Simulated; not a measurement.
# CO on a GaAs(110) slab cut from the F-43m phase: a probe moved over the surface at fixed height, part 2 of 4

A grid of calculations on CO on a GaAs(110) slab cut from the F-43m phase (6 atoms of substrate and one adsorbate in a 1 × 1 cell), to see where the energy is lowest and how it rises around there.

DFT PBE+D3(BJ), scalar-relativistic, plane waves, PAW.

### Step 4. Clean slab, lower half held

A dipole layer in the vacuum cancels the field that periodic copies would set up if the slab's two faces differ.

Input file input.yaml:

```yaml
crystal:
  lattice:
    - [4.0137031122, 0.0, 0.0]
    - [0.0, 5.6762333766, 0.0]
    - [0.0, 0.0, 18.0137031122]
  atoms:
    - { symbol: Ga, position: [0.5, 0.5, 0.3885930592] }
    - { symbol: As, position: [0.0, 0.25, 0.3885930592] }
    - { symbol: Ga, position: [0.0, 0.0, 0.5] }
    - { symbol: As, position: [0.5, 0.75, 0.5] }
    - { symbol: Ga, position: [0.5, 0.5, 0.6114069408] }
    - { symbol: As, position: [0.0, 0.25, 0.6114069408] }
basis:
  ecutwfc: 420
kpoints:
  mp_grid: { grid: [7, 5, 1] }
hamiltonian:
  xc: pbe
  pseudopotentials: { kind: paw, paw: { folder: soft_1 } }
  dispersion: d3bj
scf:
  occupations: { method: gaussian, width: 0.05 }
output:
  forces: true
  eigenvalues: true
  write_density: true
  write_potential: true
  elf: true
  volumetric_format: npy
relax:
  adjacent_minimum: "off"
  f_tol: 0.03
  max_steps: 50
  constraints: [{ sites: [0, 1] }]
efield:
  axis: 3
  dipole_correction: true
  ramp_width: 0.04
```

Run with:

```sh
dft run input.yaml --threads 2 --pin off --max-ram 6144MiB --backend cpu --events-out ev --progress --plain --runs-dir out
```

Output:

```text
[... 100 lines left out ...]
SCF 7 converged in 6 iterations: F = -25918.724407 eV  dr2 = 5.54e-8
relax step   7: F+E_penalty+E_count = -25918.72440664 eV  Δ(F+E_penalty+E_count) = -5.805e-4 eV  max|allowed force component| = 1.037e-2 eV/Å  Δτ_max = 0.0095 Å  (6 SCF iters, accepted)
WARN: The output density's exchange-correlation potential varies sharply where the density is thin. Do not read a vacuum level from v_tot or v_xc, or from such a field of the output density. On a cell that repeats whose density bears no net charge and no dipole along the vacuum's axis use v_es (v_loc + v_h of the components); under efield.dipole_correction with no amplitude use v_es + v_field, which holds any external_charges[].barrier, or the levels of the report's work_function block, which leave it out; under a non-zero efield.amplitude the vacuum is tilted and has no level; on a cell that repeats and bears such a dipole with no correction it is tilted too, and efield.dipole_correction with no amplitude gives each side of its ramp a level where efield: is served; in a cell that repeats whose density bears a net charge (total_charge, or a fill off its count) it is curved and has none; of a slab under crystal.periodic whose density bears no net charge use v_es, which has a level on each side, short of where the two are joined; of another it falls or rises all the way out and has none; of a slab beside external_charges read slab_vacuum_level instead, which it has where they leave it neutral. The grid or the basis barely resolves most such structure, and the values can differ between equally converged runs; as a rule a tighter scf.convergence.dr2_threshold does not remove it. Where the density itself ripples (under the LDA too) a higher basis.ecutwfc lessens it. The files hold the spikes' plane waves up to the density's cutoff. Files: v_tot_of_output_density and the like, and their columns of v_z.tsv (output.write_potential); v_xc_of_output_density and the like, and their columns of v_comp_z.tsv (output.write_potential_components). Measured: with its Gaussian average of σ = 0.25 Å subtracted twice, the exchange-correlation potential is over 0.1 eV at 128 of the grid points where the equally averaged density (valence and model cores) is under 1e-3 e/Å³, and 0.262 eV at the most among them, at an averaged density of 9.4e-4 e/Å³. The input density's (outcome.potential() and, of a run that writes arrays, v_tot and v_xc) is over 0.1 eV, so measured, at 127 points of its own thin density, 0.263 eV at the most. See output.write_potential in the manual, Limitations
SCF converged after 6 iterations
Free energy (F): -25918.724407 eV
Harris-Foulkes:  -25918.724407 eV  (|F-HF|=2.88e-8)
Internal energy: -25918.724407 eV  (E = F + TS)
E sigma→0 (E₀):  -25918.724407 eV
Fermi energy:    -0.388852 eV
Dipole field:    D = -0.015904 V/Å  (p = -0.036071 e·Å, saw-weighted, corrected)
Work function:   Φ+ = 4.7165 eV   Φ− = 4.4300 eV
Levels:          The Fermi level and band energies are counted from a zero that moves with the ramp; work functions are not
--- Per-component energies (eV) ---
  E_band       = -1654.009839
  E_kinetic    = 621.286566
  E_local      = -49934.980353  (includes V_loc(G=0)·N_el)
  E_nonlocal   = -1464.137031
  E_hartree    = 25525.664588
  E_xc         = -398.112321
  E_vxc        = -384.456796  (∫ρ·V_xc dr)
  E_paw        = -12006.582897  (= ΣΔE_a)
  E_vpaw       = -1543.038010  (= ΣTr[D̂ρ^β])
  E_aug_tail   = -0.000652  (compensation charges beyond the density's cutoff)
  E_efield     = 0.000287  (sawtooth field / dipole correction)
  E_vefield    = 0.002575  (∫n·V_field dr)
  E_ewald      = 11739.318525
  E_disp       = -1.181118  (pairwise vdW)
  E_smearing   = -0.000000  (= −TS)
  E_closure    = 0.000000  (closes the sum)
  Σ components = -25918.724407   (vs F -25918.724407, Δ=0.00e0)
--- Forces (eV/Å), atoms counted from 1 ---
  atom   1  Ga    -0.00000000    -0.32266873     1.04168449
  atom   2  As     0.00000000     0.33011822    -1.04852761
  atom   3  Ga     0.00000000    -0.00334231     0.01037340
  atom   4  As     0.00000000     0.00100055    -0.00744839
  atom   5  Ga    -0.00000000    -0.00141960     0.00368645
  atom   6  As    -0.00000000    -0.00370139     0.00031901
  max |Σ_I F_I| component: 8.73e-5 eV/Å
--- Band table (eV; the first three rows and the last of 12) ---
  k-point 0: bands = ["-35.8296", "-35.8194", "-35.8142", "-35.8003", "-35.7988", "-35.4096", "-35.4007", "-35.3757", "-35.3629", "-35.3537", "-35.3187", "-35.3177", "-35.2413", "-35.2293", "-35.2072", "-15.5487", "-15.4968", "-15.4805", "-15.4525", "-15.4274", "-15.4154", "-15.3853", "-15.3605", "-15.3505", "-15.3291", "-15.2594", "-15.2064", "-15.2022", "-15.1681", "-15.1662", "-12.4666", "-11.2162", "-10.5364", "-6.7167", "-5.0469", "-4.0856", "-3.2517", "-2.5648", "-1.9120", "-1.4749", "-1.4515", "-0.5909", "0.1587", "1.0332", "1.7228", "2.3154", "2.5810", "3.3342", "3.8525", "3.9764", "4.0143"]
[... 3 lines left out ...]
--- Relaxed structure (7 steps of the walk, 7 accepted, 0 SCFs on fresh bases) ---
  F+E_penalty+E_count = -25918.72440664 eV   max|allowed force component| = 1.037e-2 eV/Å
  atoms:
    - { symbol: Ga, position: [0.5, 0.5000000000000001, 0.3885930591999999] }
    - { symbol: As, position: [0.0, 0.25000000000000006, 0.3885930591999999] }
    - { symbol: Ga, position: [1.0265818417589278e-17, 0.06538352796253503, 0.5137163675342479] }
    - { symbol: As, position: [0.5, 0.8102208721323322, 0.4910354068397508] }
    - { symbol: Ga, position: [0.5, 0.4894639658257599, 0.5847714937062719] }
    - { symbol: As, position: [6.085258304860921e-18, 0.28875732458441006, 0.6320338382006903] }
```

Run time: 2 min. Hardware: 2 threads of Arm Neoverse V2, shared host; peak memory 0.69 GiB.

Over 7 steps the energy fell by 0.931 eV, and no atom moved more than 0.48 Å.

Atoms 1, 2, counted from 1, stay fixed.

From the log: gap on the mesh 0.41 eV (a mesh can miss band crossings, so it may be none); dipole along +c -0.036 e·Å per cell.

Density in a lattice plane of the grid's cell (edges 5.68 and 18.01 Å, at 0.000 of the third edge), which holds As and Ga.

Values in e/Å³, 12 rows by 6 columns:
```
0.00 0.00 0.00 0.00 0.00 0.00
0.00 0.00 0.00 0.00 0.00 0.00
0.00 0.01 0.01 0.00 0.00 0.00
0.05 0.57 1.87 0.15 0.01 0.00
0.15 0.49 0.54 0.16 0.03 0.03
6.94 2.02 0.09 0.02 0.03 0.15
0.13 1.42 1.43 0.13 0.02 0.02
0.05 0.37 0.32 0.06 0.01 0.01
0.00 0.00 0.00 0.00 0.00 0.00
0.00 0.00 0.00 0.00 0.00 0.00
0.00 0.00 0.00 0.00 0.00 0.00
0.00 0.00 0.00 0.00 0.00 0.00
```
Columns run along the first of these edges and rows up along the second, over one cell in 6 and 12 even steps from the bottom left corner. Atoms in the plane (fractional): As at (0.25, 0.39), Ga at (0.07, 0.51), As at (0.29, 0.63).

ELF in the same plane.

Values, 12 rows by 6 columns:
```
0.00 0.00 0.00 0.00 0.00 0.00
0.00 0.01 0.01 0.00 0.00 0.00
0.23 0.55 0.47 0.14 0.01 0.00
0.66 0.81 0.62 0.61 0.11 0.01
0.38 0.72 0.51 0.44 0.04 0.07
0.06 0.16 0.25 0.02 0.03 0.27
0.37 0.56 0.48 0.42 0.03 0.02
0.82 0.86 0.65 0.28 0.05 0.02
0.21 0.29 0.10 0.02 0.00 0.00
0.00 0.00 0.00 0.00 0.00 0.00
0.00 0.00 0.00 0.00 0.00 0.00
0.00 0.00 0.00 0.00 0.00 0.00
```
Columns run along the first of these edges and rows up along the second, over one cell in 6 and 12 even steps from the bottom left corner. Atoms in the plane (fractional): As at (0.25, 0.39), Ga at (0.07, 0.51), As at (0.29, 0.63).

Both are smooth fields of the valence electrons: close to the nuclei they are not physical.

The highest ELF values outside the cores: 0.90 beside As, off the lines to its neighbours, 1.3 Å from As; 0.78 on the As–Ga line, 1.1 Å from As.

### Step 5. The clean substrate in the cell of the map

Input file input.yaml:

```yaml
crystal:
  lattice:
    - [4.0137031122, 0.0, 0.0]
    - [0.0, 5.6762333766, 0.0]
    - [0.0, 0.0, 23.3352699183]
  atoms:
    - { symbol: Ga, position: [0.5, 0.5, 0.1714143446] }
    - { symbol: As, position: [0.0, 0.25, 0.1714143446] }
    - { symbol: Ga, position: [0.0, 0.065383528, 0.268003505] }
    - { symbol: As, position: [0.5, 0.8102208721, 0.2504948971] }
    - { symbol: Ga, position: [0.5, 0.4894639658, 0.322854636] }
    - { symbol: As, position: [0.0, 0.2887573246, 0.3593388869] }
basis:
  ecutwfc: 420
kpoints:
  mp_grid: { grid: [7, 5, 1] }
hamiltonian:
  xc: pbe
  pseudopotentials: { kind: paw, paw: { folder: soft_1 } }
  dispersion: d3bj
scf:
  occupations: { method: gaussian, width: 0.05 }
output:
  forces: true
  eigenvalues: true
efield:
  axis: 3
  dipole_correction: true
  ramp_width: 0.04
```

Run with:

```sh
dft run input.yaml --threads 2 --pin off --max-ram 6144MiB --backend cpu --events-out ev --progress --plain --runs-dir out
```

Output:

```text
[... 37 lines left out ...]
SCF 1 converged in 11 iterations: F = -25918.721894 eV  dr2 = 1.73e-8
SCF converged after 11 iterations
Free energy (F): -25918.721894 eV
Harris-Foulkes:  -25918.721894 eV  (|F-HF|=9.20e-9)
Internal energy: -25918.721894 eV  (E = F + TS)
E sigma→0 (E₀):  -25918.721894 eV
Fermi energy:    -1.345359 eV
Dipole field:    D = -0.012286 V/Å  (p = -0.036097 e·Å, saw-weighted, corrected)
Work function:   Φ+ = 4.7167 eV   Φ− = 4.4300 eV
Levels:          The Fermi level and band energies are counted from a zero that moves with the ramp; work functions are not
--- Per-component energies (eV) ---
  E_band       = -1734.357731
  E_kinetic    = 621.287052
  E_local      = -72772.282627  (includes V_loc(G=0)·N_el)
  E_nonlocal   = -1464.137697
  E_hartree    = 36904.228089
  E_xc         = -398.112445
  E_vxc        = -384.456954  (∫ρ·V_xc dr)
  E_paw        = -12006.582016  (= ΣΔE_a)
  E_vpaw       = -1543.039677  (= ΣTr[D̂ρ^β])
  E_aug_tail   = -0.000655  (compensation charges beyond the density's cutoff)
  E_efield     = 0.000222  (sawtooth field / dipole correction)
  E_vefield    = -0.189743  (∫n·V_field dr)
  E_ewald      = 23198.056783
  E_disp       = -1.178601  (pairwise vdW)
  E_smearing   = -0.000000  (= −TS)
  E_closure    = 0.000000  (closes the sum)
  Σ components = -25918.721894   (vs F -25918.721894, Δ=0.00e0)
--- Forces (eV/Å), atoms counted from 1 ---
  atom   1  Ga    -0.00000000    -0.32266729     1.04181539
  atom   2  As     0.00000000     0.33009741    -1.04833393
  atom   3  Ga     0.00000000    -0.00328872     0.01025942
  atom   4  As     0.00000000     0.00104037    -0.00742011
  atom   5  Ga    -0.00000000    -0.00146972     0.00357259
  atom   6  As    -0.00000000    -0.00370182     0.00012073
  max |Σ_I F_I| component: 1.41e-5 eV/Å
--- Band table (eV; the first three rows and the last of 12) ---
  k-point 0: bands = ["-36.7860", "-36.7758", "-36.7706", "-36.7567", "-36.7551", "-36.3664", "-36.3575", "-36.3325", "-36.3197", "-36.3105", "-36.2755", "-36.2744", "-36.1980", "-36.1860", "-36.1640", "-16.5050", "-16.4532", "-16.4369", "-16.4089", "-16.3838", "-16.3718", "-16.3417", "-16.3169", "-16.3069", "-16.2855", "-16.2158", "-16.1628", "-16.1586", "-16.1245", "-16.1225", "-13.4231", "-12.1728", "-11.4929", "-7.6732", "-6.0034", "-5.0422", "-4.2083", "-3.5213", "-2.8685", "-2.4315", "-2.4081", "-1.5474", "-0.7979", "0.0767", "0.7662", "1.3597", "1.6238", "2.3906", "2.8784", "2.9860", "3.0200"]
  k-point 1: bands = ["-36.7860", "-36.7758", "-36.7706", "-36.7567", "-36.7551", "-36.3664", "-36.3575", "-36.3325", "-36.3197", "-36.3105", "-36.2755", "-36.2744", "-36.1980", "-36.1860", "-36.1640", "-16.5065", "-16.4529", "-16.4374", "-16.4083", "-16.3836", "-16.3719", "-16.3406", "-16.3163", "-16.3061", "-16.2856", "-16.2180", "-16.1639", "-16.1591", "-16.1241", "-16.1223", "-13.2930", "-12.1620", "-11.7417", "-7.4875", "-6.2591", "-5.1840", "-3.7476", "-3.3839", "-2.9223", "-2.4161", "-2.3374", "-1.8020", "-0.5115", "0.0604", "0.6742", "1.1750", "1.4976", "2.1717", "3.0514", "3.1709", "3.3606"]
  k-point 2: bands = ["-36.7860", "-36.7758", "-36.7706", "-36.7567", "-36.7551", "-36.3664", "-36.3575", "-36.3325", "-36.3197", "-36.3105", "-36.2755", "-36.2744", "-36.1980", "-36.1860", "-36.1640", "-16.5088", "-16.4526", "-16.4380", "-16.4074", "-16.3833", "-16.3720", "-16.3388", "-16.3154", "-16.3048", "-16.2858", "-16.2215", "-16.1658", "-16.1601", "-16.1233", "-16.1219", "-12.9350", "-12.3533", "-12.0581", "-7.1586", "-6.6406", "-5.3327", "-3.4005", "-3.0068", "-2.5986", "-2.4386", "-2.3029", "-2.0719", "-0.7993", "0.0495", "0.5533", "1.2793", "1.6294", "2.2701", "3.3029", "3.4573", "3.4587"]
  k-point 11: bands = ["-36.7858", "-36.7757", "-36.7709", "-36.7556", "-36.7554", "-36.3654", "-36.3578", "-36.3330", "-36.3197", "-36.3102", "-36.2748", "-36.2745", "-36.1979", "-36.1864", "-36.1636", "-16.4870", "-16.4363", "-16.4308", "-16.4137", "-16.4022", "-16.4015", "-16.3681", "-16.3096", "-16.3078", "-16.2672", "-16.2097", "-16.1810", "-16.1486", "-16.1330", "-16.1151", "-12.0647", "-11.6871", "-11.2809", "-7.9101", "-7.4326", "-7.3379", "-4.3920", "-4.3223", "-3.6669", "-3.4977", "-2.5177", "-2.0718", "-1.0937", "0.7385", "0.9635", "1.5516", "2.1414", "3.2387", "3.4662", "3.7960", "4.1842"]
```

It took 23 s on 2 threads of Arm Neoverse V2, shared host; peak memory 0.77 GiB.

From the log: gap on the mesh 0.41 eV (a mesh can miss band crossings, so it may be none); dipole along +c -0.036 e·Å per cell.

Plane-averaged electrostatic potential energy of an electron across the slab, counted from the valence-band top:

z (Å), V (eV) and a bar:
```
     0.00       4.63 #############################
     0.29       4.63 #############################
     0.58       4.63 #############################
     0.88       4.62 #############################
     1.17       4.61 #############################
     1.46       4.59 ############################
     1.75       4.55 ############################
     2.04       4.45 ############################
     2.33       4.24 ###########################
     2.63       3.78 ########################
     2.92       2.77 ####################
     3.21       0.51 #########
     3.50      -0.47 ####
     3.79       0.65 #########
     4.08       0.99 ###########
     4.38      -0.40 ####
     4.67      -1.00 #
     4.96      -0.10 ######
     5.25      -0.50 ####
     5.54      -0.95 #
     5.83      -0.28 #####
     6.13       0.06 ######
     6.42      -0.55 ###
     6.71      -1.25 
     7.00      -0.65 ###
     7.29       1.12 ###########
     7.58       0.97 ###########
     7.88      -0.34 ####
     8.17      -0.52 ####
     8.46       0.46 ########
     8.75       0.92 ###########
     9.04       1.62 ##############
     9.33       3.23 ######################
     9.63       4.20 ##########################
     9.92       4.59 ############################
    10.21       4.77 #############################
    10.50       4.85 ##############################
    10.79       4.89 ##############################
    11.08       4.91 ##############################
    11.38       4.91 ##############################
    11.67       4.92 ##############################
    11.96       4.92 ##############################
    12.25       4.92 ##############################
    12.54       4.92 ##############################
    12.83       4.92 ##############################
    13.13       4.92 ##############################
    13.42       4.92 ##############################
    13.71       4.92 ##############################
    14.00       4.92 ##############################
    14.29       4.92 ##############################
```

### Step 6. Variant: xc_grid 4, preconditioner ldos, ecutwfc left out

Edit input.yaml of step 5 so:

```diff
@@ -13,3 +13,3 @@
 basis:
-  ecutwfc: 420
+  xc_grid: 4
 kpoints:
@@ -22,2 +22,3 @@
   occupations: { method: gaussian, width: 0.05 }
+  mixing: { preconditioner: ldos }
 output:
```

Run with:

```sh
dft run input.yaml --threads 2 --pin off --max-ram 6144MiB --backend cpu --events-out ev --progress --plain --runs-dir out
```

Output, shortened:

```text
Warning: RAYON_NUM_THREADS=2 ignored (pool sized by the plan → 2); use --threads N
[...]
[... 4 set-up lines as earlier in the session ...]
[...]
Crystal: 6 atoms, lattice volume = 531.641 Å³
[...]
--- Forces (eV/Å), atoms counted from 1 ---
  atom   1  Ga    -0.00000000    -0.32265518     1.04182746
  atom   2  As     0.00000000     0.33010614    -1.04836344
  atom   3  Ga     0.00000000    -0.00328020     0.01029093
  atom   4  As     0.00000000     0.00103129    -0.00745845
  atom   5  Ga    -0.00000000    -0.00151284     0.00358178
  atom   6  As    -0.00000000    -0.00370209     0.00012046
[...]
--- Band table (eV; the first three rows and the last of 12) ---
[...]
```

Run time: 25 s. Hardware: 2 threads of Arm Neoverse V2, shared host; peak memory 1.1 GiB.

```tsv
run	ending	energy change	gap (eV)	force (eV/Å)	cycles	time
step 5	converged	0	0.41	1.10	11	23 s
variant	converged	0.0 meV/atom	0.41	1.10	10	25 s
```

Changing the numerical grids and mixing hardly moves the energy: 0.0 meV/atom.

### Step 7. Plan of the scan

Atoms count from 1 in the order of the input.

CO (O end down) is moved over the surface cell at a fixed height above a rigid substrate; the origin of the map has the adsorbate above As6; the height is held at 2.90 Å.

- position of O7 along the first surface vector, from above As6: 4 values from 0.00 to 0.75, periodic
- position of O7 along the second surface vector, from above As6: 4 values from 0.00 to 0.75, periodic

Nothing else is relaxed. Points are written as (first, second).

The two vectors of the plane (Å): (4.014, 0.000, 0.000); (0.000, 5.676, 0.000).

Below, 8 of the grid's runs; all are launched alike.

### Step 8. Grid point (0/4, 0/4) of the map's two axes

Edit input.yaml of step 5 so:

```diff
@@ -12,2 +12,4 @@
     - { symbol: As, position: [0.0, 0.2887573246, 0.3593388869] }
+    - { symbol: O, position: [0.0, 0.2887573246, 0.4836142868] }
+    - { symbol: C, position: [0.0, 0.2887573246, 0.5328959109] }
 basis:
```

Run with:

```sh
dft run input.yaml --threads 2 --pin off --max-ram 6144MiB --backend cpu --events-out ev --progress --plain --runs-dir out
```

Output, shortened:

```text
Warning: RAYON_NUM_THREADS=2 ignored (pool sized by the plan → 2); use --threads N
[...]
[... 3 set-up lines as earlier in the session ...]
Pseudopotential: O, paw, valence charge 6, recommended cutoff 420 eV (normal), <dir>
Pseudopotential: C, paw, valence charge 4, recommended cutoff 420 eV (normal), <dir>
[...]
  atom   1  Ga    -0.00000000    -0.34544738     1.03529617
  atom   2  As     0.00000000     0.33943475    -1.07859926
  atom   3  Ga     0.00000000     0.03912661    -0.01445199
  atom   4  As     0.00000000     0.00683293     0.00775591
  atom   5  Ga    -0.00000000    -0.01355484    -0.05432128
  atom   6  As    -0.00000000    -0.05259982    -0.44771805
  atom   7  O      0.00000000     0.03776481     1.99814529
  atom   8  C     -0.00000000    -0.01157954    -1.44614337
[...]
--- Band table (eV; the first three rows and the last of 12) ---
[...]
```

Run time: 28 s. Hardware: 2 threads of Arm Neoverse V2, shared host; peak memory 0.83 GiB.

This gives gap on the mesh 0.41 eV (a mesh can miss band crossings, so it may be none); dipole along +c -0.015 e·Å per cell.

### Step 9. Point (2/4, 0/4) of the map's two axes

Edit input.yaml of step 8 so:

```diff
@@ -12,4 +12,4 @@
     - { symbol: As, position: [0.0, 0.2887573246, 0.3593388869] }
-    - { symbol: O, position: [0.0, 0.2887573246, 0.4836142868] }
-    - { symbol: C, position: [0.0, 0.2887573246, 0.5328959109] }
+    - { symbol: O, position: [0.5, 0.2887573246, 0.4836142868] }
+    - { symbol: C, position: [0.5, 0.2887573246, 0.5328959109] }
 basis:
```

Run with:

```sh
dft run input.yaml --threads 2 --pin off --max-ram 6144MiB --backend cpu --events-out ev --progress --plain --runs-dir out
```

Output, shortened:

```text
Warning: RAYON_NUM_THREADS=2 ignored (pool sized by the plan → 2); use --threads N
[...]
[... 5 set-up lines as earlier in the session ...]
[...]
  atom   1  Ga    -0.00000000    -0.32622141     1.04193128
  atom   2  As     0.00000000     0.33143743    -1.05197515
  atom   3  Ga     0.00000000     0.00727749     0.01061720
  atom   4  As     0.00000000     0.00039545    -0.00091647
  atom   5  Ga    -0.00000000    -0.01798887    -0.00440778
  atom   6  As     0.00000000     0.00133470    -0.05303645
  atom   7  O      0.00000000     0.00764351     1.57140907
  atom   8  C     -0.00000000    -0.00389616    -1.51358756
[...]
--- Band table (eV; the first three rows and the last of 12) ---
[...]
```

Wall time 29 s (2 threads of Arm Neoverse V2, shared host); peak memory 0.84 GiB.

Read from this run: gap on the mesh 0.41 eV (a mesh can miss band crossings, so it may be none); dipole along +c -0.056 e·Å per cell.

(Part 2 of 4 ends here.)
